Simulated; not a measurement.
# NiI2 (R-3m): local probes and further properties, part 4 of 4

Aim: for NiI2 (R-3m) in the cell below, make these runs: field gradients and densities at the nuclei; the cell as listed in the source, atoms relaxed; band edges over the zone; levels beside the band edges.

DFT PBE+U (U_eff = 6.2 eV on Ni 3d), scalar-relativistic, plane waves, PAW. The steps go on from the part before. The runs add the D3(BJ) dispersion term to the functional named.

**5. Levels beside the edges**

The COD entry's cell or inner coordinates are ideal or old and differ from later refinements, so a difference from it is no clean test against experiment.

The input, input.yaml:

```yaml
crystal:
  lattice:
    - [1.974013119, -1.1396970058, 13.1501281207]
    - [0.0, 2.2793940111, 13.1501281207]
    - [-1.974013119, -1.1396970058, 13.1501281207]
  atoms:
    - { symbol: Ni, position: [0.0, 0.0, 0.0], spin: 1.68 }
    - { symbol: I, position: [0.1270281653, 0.1270281653, 0.1270281653] }
    - { symbol: I, position: [0.3729718809, 0.3729718809, 0.3729718809] }
    - { symbol: Ni, position: [0.5, 0.5, 0.5], spin: -1.68 }
    - { symbol: I, position: [0.6270281191, 0.6270281191, 0.6270281191] }
    - { symbol: I, position: [0.8729718347, 0.8729718347, 0.8729718347] }
basis:
  ecutwfc: 420
  ecutrho_ratio: 4
kpoints:
  mp_grid: { grid: [8, 8, 8] }
hamiltonian:
  xc: pbe
  hubbard: { sites: [{ species: Ni, l: d, u_eff: 6.2 }] }
  dispersion: d3bj
scf:
  occupations: { method: gaussian, width: 0.05 }
  lower_state_search: "off"
output:
  forces: true
  stress: true
  eigenvalues: true
  populations: true
  hubbard: { sites: [{ species: Ni, l: d }] }
  eigenstates:
    kpoints:
      - [0.411458, 0.411458, 0.494792]
      - [0.417741479, 0.411458, 0.488508521]
      - [0.405174521, 0.411458, 0.501075479]
      - [0.407830232, 0.418713536, 0.491164232]
      - [0.415085768, 0.404202464, 0.498419768]
      - [0.453316158, 0.453316158, 0.536650158]
      - [0.369599842, 0.369599842, 0.452933842]
      - [0.413335871, 0.416588439, 0.48778369]
      - [0.409580129, 0.406327561, 0.50180031]
      - [0.445499278, 0.441056187, 0.519947097]
      - [0.377416722, 0.381859813, 0.469636903]
      - [0.438490968, 0.446186626, 0.521824968]
      - [0.384425032, 0.376729374, 0.467759032]
      - [0.437158094, 0.439813805, 0.513236557]
      - [0.385757906, 0.383102195, 0.476347443]
      - [0.260417, -0.5, -0.260417]
      - [0.266700479, -0.5, -0.266700479]
      - [0.254133521, -0.5, -0.254133521]
      - [0.256789232, -0.492744464, -0.264044768]
      - [0.264044768, -0.507255536, -0.256789232]
      - [0.302275158, -0.458141842, -0.218558842]
      - [0.218558842, -0.541858158, -0.302275158]
      - [0.262294871, -0.494869561, -0.26742531]
      - [0.258539129, -0.505130439, -0.25340869]
      - [0.294458278, -0.470401813, -0.235261903]
      - [0.226375722, -0.529598187, -0.285572097]
      - [0.287449968, -0.465271374, -0.233384032]
      - [0.233384032, -0.534728626, -0.287449968]
      - [0.286117094, -0.471644195, -0.241972443]
      - [0.234716906, -0.528355805, -0.278861557]
    e_range: [-2.930543, 2.930543]
magnetization:
  spin_polarized: true
checkpoint:
  read: start.run
  write: ck
  compress: false
  write_wavefunctions: false
  write_every: 100000
```

start.run is the folder with the converged state of an earlier run on this cell.

On the command line:

```console
dft run input.yaml --threads 4 --pin off --max-ram 10240MiB --backend cpu --events-out ev --progress --plain --runs-dir out
```

The program printed:

```text
Warning: RAYON_NUM_THREADS=4 ignored (pool sized by the plan → 4); use --threads N
Ni: projections on atomic orbitals take those of the free atom [Ne] 3s2 3p6 3d8 4s2, of charge +0.00 (hamiltonian.pseudopotentials.projection_atoms); the dataset's partial waves leave at most 1.6e-6 of an orbital's norm unspanned inside its sphere
I: projections on atomic orbitals take those of the free atom [Kr] 4d10 5s2 5p5, of charge +0.00 (hamiltonian.pseudopotentials.projection_atoms); the dataset's partial waves leave at most 9.4e-6 of an orbital's norm unspanned inside its sphere
Engine: dft, x86_64-unknown-linux-gnu
Pseudopotentials: kind: paw
Pseudopotential: Ni, paw, valence charge 18, recommended cutoff 420 eV (normal), Ni.paw
Pseudopotential: I, paw, valence charge 17, recommended cutoff 420 eV (normal), I.paw
Functional definition: PBE
  parameter kappa = 0.804
  parameter beta = 0.06672455060314922
  exchange = pbe_x(kappa = kappa, mu = beta*pi^2/3)
  correlation = pbe_c(beta = beta)
scf.n_extra_bands: the run solves 78 bands and not the automatic 65, as the state that it takes up was solved on those
Crystal: 6 atoms, lattice volume = 177.509 Å³
Basis set: ecut = 420 eV, 3505 PW (Γ), exchange–correlation on 180×180×180 points (8 copies of the dense FFT grid, shifted against one another)
Bands: 78, of which v1, the nominal top of the filled ones, is band 52 counted from 1 (51 counted from 0)
Symmetry: 12 space group operations
Space group: R-3m (ITA 166), of the structure as read, at distance tolerance 5.6e-5 Å
Magnetic group: BNS 166.102 (UNI 1332), of the structure as read, at distance tolerance 5.6e-5 Å
k-points: 65 of 512
Non-local potential: Ni, projectors of the file, l = 0: 3, l = 1: 2, l = 2: 3, l = 3: 1
Non-local potential: I, projectors of the file, l = 0: 2, l = 1: 2, l = 2: 2, l = 3: 2
PAW form: soft (Blöchl's): semilocal exchange-correlation on the pseudo side does not see the compensation charge
PAW one-centre angular grid: Ni, 590 points (default); XC on 64 Gauss nodes
PAW one-centre angular grid: I, 590 points (default); XC on 64 Gauss nodes
Initial density: read from a saved state, or passed on in memory by an earlier SCF of this step, an earlier step, the calling program or the single point that the run made first
Stability of the state it starts from, as read at its close in the collinear treatment: not read negative (Ritz values of 1 − χ₀K, real part plus size of imaginary part, from 0.32 to 0.50, by its mixing steps under the symmetry group of the SCF that read it); its run was given moments
Starting moments: Σ|m| = 3.36 μB on 2 of 6 sites; this step starts from the density that it was given
Initial wavefunctions: pseudopotential atomic-orbital guess
Functional: x = pbe(κ = 0.804, μ = 0.2195149727645171), c = pbe(β = 0.06672455060314922)
the translation (0.5, 0.5, 0.5) carries every atom to within crystal.symmetry.tolerance of an atom of its element with the starting moment reversed, but both spin channels are solved: the run starts from a saved state that isn't shown to keep it, or this solve from the single point that its walk made first
iter 1 solved again at ethr=6.11e-7 eV; its pass at ethr=3.10e-3 eV (dr2=6.36e-4 eV) is discarded
SCF iter   1: F=—  HF=-41730.784209 eV  |F-HF|=—  |Δ(HF+E_count)|=         —  Δρ=3.98e-7 (↑3.98e-7 ↓3.74e-7)  dr2=3.11e-10  dr2_m=6.81e-11  M=0.000 μB ∫|m|=4.030 μB  β_m=0.30  ethr=6.11e-7  ⟨swp⟩=7.6  Hψ=77600  notcnv=0  defer=19
eigensolver tolerance schedule: the retry pair's looser diagonalisation over-reported the residual by 2040892.09 of it (diagonalisation noise at an unbounded share of the residual, at the tolerance the schedule requests for it); recorded, not acted on — ethr = c·dr2/N_el stays at c = 1.0e-1
preconditioner: auto → Resta (q_TF=auto, 2.496 Å⁻¹)  ε∞=3.0  [insulator: Δε(μ)=1.442 eV  Ē_g=13.589 eV  σ=0.050 eV  W_gap=1.00  n_scr=52 (ndim 8)  ℏωp=19.3 eV  f_vac=0.100  D(μ)=0.00/eV (n_scr^D=0)  ε∞_Penn≈3.0]
spin=Collinear: Resta preconditioning applied to the charge; magnetization (m = ρ↑ − ρ↓) channel mixes plain (no charge-response kernel on spin).
SCF iter   2: F=—  HF=-41730.784241 eV  |F-HF|=—  |Δ(HF+E_count)|=   3.27e-5  Δρ=2.91e-7 (↑2.91e-7 ↓2.82e-7)  dr2=2.05e-10  dr2_m=2.60e-11  M=0.000 μB ∫|m|=4.030 μB  β_m=0.24  ethr=1.00e-12  ⟨swp⟩=11.7  Hψ=55464  notcnv=0
SCF iter   3: F=-41730.784241 eV  HF=-41730.784241 eV  |F-HF|=5.82e-11  |Δ(HF+E_count)|=  1.46e-11  Δρ=2.07e-7 (↑2.07e-7 ↓1.98e-7)  dr2=1.09e-10  dr2_m=1.68e-11  M=0.000 μB ∫|m|=4.030 μB  ethr=1.00e-12  ⟨swp⟩=1.0  Hψ=21244  notcnv=0
SCF 1 converged in 3 iterations: F = -41730.784241 eV  dr2 = 1.09e-10
NSCF: frozen V_eff on 30 k-points
SCF converged after 3 iterations
Magnetization: 0.0000 μB (52.0000 up, 52.0000 down)
Absolute magnetization: 4.0283 μB (∫|ρ↑−ρ↓|, with the PAW one-centre terms)
Spin contamination: 1.9955 ħ² per cell (⟨S²⟩ above its minimum at these occupations)
Per-site moments (μB) at R_I (Å): [(1.5276060777026792, 1.1402450388829812), (-0.13889137028523804, 1.1402446135669735), (0.1388912206754913, 1.1402450388829812), (-1.5276052649899787, 1.1402446135669735), (0.1388912206754918, 1.1402450388829817), (-0.1388913702852373, 1.1402446135669735)]
Free energy (F): -41730.784241 eV
Harris-Foulkes:  -41730.784241 eV  (|F-HF|=5.82e-11)
Internal energy: -41730.784241 eV  (E = F + TS)
E sigma→0 (E₀):  -41730.784241 eV
Fermi energy:    8.280439 eV
--- Per-component energies (eV) ---
  E_band       = -2405.673343
  E_kinetic    = 1308.063467
  E_local      = -18700.720850  (includes V_loc(G=0)·N_el)
  E_nonlocal   = 920.697037
  E_hartree    = 8782.614302
  E_xc         = -676.240367
  E_vxc        = -725.529955  (∫ρ·V_xc dr)
  E_hubbard    = 2.522933  (on-site DFT+U / exact-exchange correction)
  E_vhub       = -47.494711  (the Hubbard potential's part of the band-sum identity)
  E_paw        = -22530.915221  (= ΣΔE_a)
  E_vpaw       = -2725.918609  (= ΣTr[D̂ρ^β])
  E_aug_tail   = 0.000962  (compensation charges beyond the density's cutoff)
  E_ewald      = -10834.734454
  E_disp       = -2.072049  (pairwise vdW)
  E_smearing   = -0.000000  (= −TS)
  E_closure    = 0.000000  (closes the sum)
  Σ components = -41730.784241   (vs F -41730.784241, Δ=0.00e0)
--- Forces (eV/Å), atoms counted from 1 ---
  atom   1  Ni     0.00000000    -0.00000000     0.00000000
  atom   2  I      0.00000000    -0.00000000     0.00414336
  atom   3  I      0.00000000     0.00000000    -0.00415489
  atom   4  Ni     0.00000000     0.00000000    -0.00000000
  atom   5  I     -0.00000000    -0.00000000     0.00415489
  atom   6  I      0.00000000     0.00000000    -0.00414336
  max |Σ_I F_I| component: 1.73e-18 eV/Å
--- Stress (GPa, compression-positive) ---
        0.003581      -0.000000       0.000000
        0.000000       0.003581       0.000000
       -0.000000       0.000000      -0.041531
  P = ⅓ Tr σ = -0.0115 GPa (-0.115 kbar)
--- Band table (eV; the first three rows and the last of 130) ---
  k-point 0 ↑: bands = ["-97.1395", "-95.2338", "-57.5294", "-57.5036", "-57.5036", "-55.6551", "-55.6494", "-55.6494", "-36.7486", "-36.7486", "-36.7483", "-36.7483", "-36.7294", "-36.7294", "-36.7280", "-36.7280", "-36.7233", "-36.7228", "-36.7170", "-36.7170", "-36.7170", "-36.7170", "-36.7007", "-36.7007", "-36.6995", "-36.6995", "-36.6940", "-36.6935", "-5.4891", "-5.2533", "-4.7141", "-4.3980", "0.7648", "0.7648", "1.6263", "1.9255", "1.9255", "2.3147", "2.7636", "2.7636", "3.6147", "4.5660", "5.5898", "6.2859", "6.2859", "7.2018", "7.2018", "7.4139", "7.4139", "7.4168", "7.5261", "7.5261", "9.5007", "9.5007", "11.4702", "12.3376", "12.6152", "12.6626", "14.1141", "14.1141", "14.3672", "14.3672", "16.0695", "16.2281", "16.3259", "16.5339", "16.5339", "16.8741", "16.8741", "17.1155", "18.1653", "18.2654", "18.5776", "18.7649", "18.7649", "18.8567", "18.8567", "19.6897"]
  k-point 1 ↑: bands = ["-97.1395", "-95.2338", "-57.5294", "-57.5036", "-57.5036", "-55.6551", "-55.6494", "-55.6494", "-36.7485", "-36.7483", "-36.7483", "-36.7481", "-36.7294", "-36.7294", "-36.7281", "-36.7280", "-36.7231", "-36.7226", "-36.7170", "-36.7169", "-36.7167", "-36.7167", "-36.7008", "-36.7007", "-36.6997", "-36.6995", "-36.6938", "-36.6934", "-5.3757", "-5.1455", "-4.6566", "-4.3450", "0.7736", "0.7957", "1.6811", "1.8987", "1.9399", "2.3896", "2.7226", "2.7873", "3.6614", "4.4535", "5.4831", "6.1268", "6.2066", "6.4322", "6.6858", "6.8939", "6.9748", "7.2108", "7.4040", "7.5407", "9.2295", "9.4724", "12.0924", "12.6792", "12.9310", "13.3630", "13.7573", "14.4404", "14.5252", "14.6890", "15.3493", "15.8105", "15.9631", "16.0682", "16.5135", "16.7705", "17.2536", "17.5474", "18.0252", "18.0749", "18.2011", "18.8694", "18.9395", "19.5032", "19.5876", "19.9700"]
  k-point 2 ↑: bands = ["-97.1395", "-95.2338", "-57.5293", "-57.5037", "-57.5036", "-55.6551", "-55.6495", "-55.6494", "-36.7484", "-36.7483", "-36.7476", "-36.7474", "-36.7294", "-36.7294", "-36.7285", "-36.7281", "-36.7226", "-36.7223", "-36.7170", "-36.7168", "-36.7161", "-36.7160", "-36.7009", "-36.7008", "-36.7000", "-36.6995", "-36.6934", "-36.6931", "-5.0710", "-4.8562", "-4.5198", "-4.2137", "0.7916", "0.9001", "1.7706", "1.8442", "1.9829", "2.5224", "2.6341", "2.8466", "3.7490", "4.0402", "4.8859", "5.0207", "5.5587", "6.0342", "6.0649", "6.3506", "6.3616", "6.7752", "7.1782", "7.4301", "9.1443", "9.4249", "11.6216", "11.8740", "13.2280", "13.8104", "13.9806", "14.7008", "15.0430", "15.1509", "15.2865", "15.6493", "16.0579", "16.2675", "16.7313", "17.1602", "17.3400", "17.8011", "17.9530", "18.6610", "18.6694", "18.8095", "19.2843", "20.0518", "20.9614", "20.9642"]
  k-point 64 ↓: bands = ["-97.1395", "-95.2338", "-57.5293", "-57.5036", "-57.5036", "-55.6551", "-55.6494", "-55.6494", "-36.7486", "-36.7486", "-36.7483", "-36.7483", "-36.7294", "-36.7294", "-36.7280", "-36.7280", "-36.7233", "-36.7228", "-36.7170", "-36.7170", "-36.7170", "-36.7170", "-36.7007", "-36.7007", "-36.6995", "-36.6995", "-36.6940", "-36.6935", "-5.4537", "-5.3195", "-4.6139", "-4.4689", "0.7648", "0.7648", "1.6402", "1.9255", "1.9255", "2.3214", "2.7636", "2.7636", "3.7822", "4.0811", "6.2852", "6.2852", "6.5408", "6.6567", "7.2318", "7.2318", "7.3564", "7.3564", "7.5543", "7.5543", "9.5008", "9.5008", "12.0415", "12.2445", "12.4164", "12.5025", "14.1668", "14.1668", "14.3001", "14.3001", "15.7915", "15.8482", "16.6505", "16.6505", "16.7972", "16.7972", "16.8691", "17.0752", "18.3978", "18.4902", "18.6325", "18.6325", "18.7640", "18.7640", "19.3489", "19.3852"]
Occupation matrices written to <dir>
--- Löwdin populations: 6 sites ---
  site symbol       q [e]    m [muB]
     0     Ni     17.1602     1.4825
     1      I     17.3094    -0.2500
     2      I     17.3094     0.2500
     3     Ni     17.1602    -1.4825
     4      I     17.3094     0.2500
     5      I     17.3094    -0.2500
  spilling = 0.004250 (of n_electrons = 104.000000)
--- Occupation matrices: 2 shells (run DFT+U table (all-electron-ortho-atomic); ε = 7.72e-4) ---
  Ni0 d_3D: site group D3d (-3m)
  Ni0 d_3D up     Tr n = 4.9867  λ = 0.997 0.997 0.997 0.998 0.998  [5× z2 0.20 (T2g 0.60) Eg(0.80)]
  Ni0 d_3D dn     Tr n = 3.4876  λ = 0.252 0.252 0.994 0.994 0.995  [2× xz 0.34 (Eg 1.00) Eg(1.00) | 3× z2 0.33 (T2g 1.00) Eg(0.67)]
  Ni3 d_3D: site group D3d (-3m)
  Ni3 d_3D up     Tr n = 3.4876  λ = 0.252 0.252 0.994 0.994 0.995  [2× xz 0.34 (Eg 1.00) Eg(1.00) | 3× z2 0.33 (T2g 1.00) Eg(0.67)]
  Ni3 d_3D dn     Tr n = 4.9867  λ = 0.997 0.997 0.997 0.998 0.998  [5× z2 0.20 (T2g 0.60) Eg(0.80)]
  Tr n, λ and their labels are of the run-group-symmetrised matrices; stabiliser: 24 of 48 elements of G0×{1,Θ} (closed), max defect 7.0e-7 at τ = 1.6e-4
```

Run time: 33 s. Hardware: 4 threads of AMD EPYC 7B13 (Zen 3), shared host; peak memory 2.4 GiB.

In short: volume 29.585 Å³/atom, pressure -0.01 GPa, mesh gap 1.44 eV, moments in the atoms' spheres Ni 1.53, -1.53; I -0.14, 0.14 μB.

**6. What came out**

What follows sums up all 4 parts.

| quantity | value |
| --- | --- |
| largest field gradient | -7.09 × 10²¹ V/m² at I2 |
| largest field gradient (listed cell) | -4.96 × 10²¹ V/m² at I3 |
| pressure at the listed cell | 1.0 GPa |
| electron masses along seven directions | 1.04 to 3.86 mₑ |
| hole masses along seven directions | 0.43 to 4.33 mₑ |

What this shows: At the listed cell this level shows 1.0 GPa: it wants a larger volume, 29.58 against 28.62 Å³/atom. With a Hubbard U or exact exchange the result depends on the state in which the open shell ends, and a lower one can't be excluded.
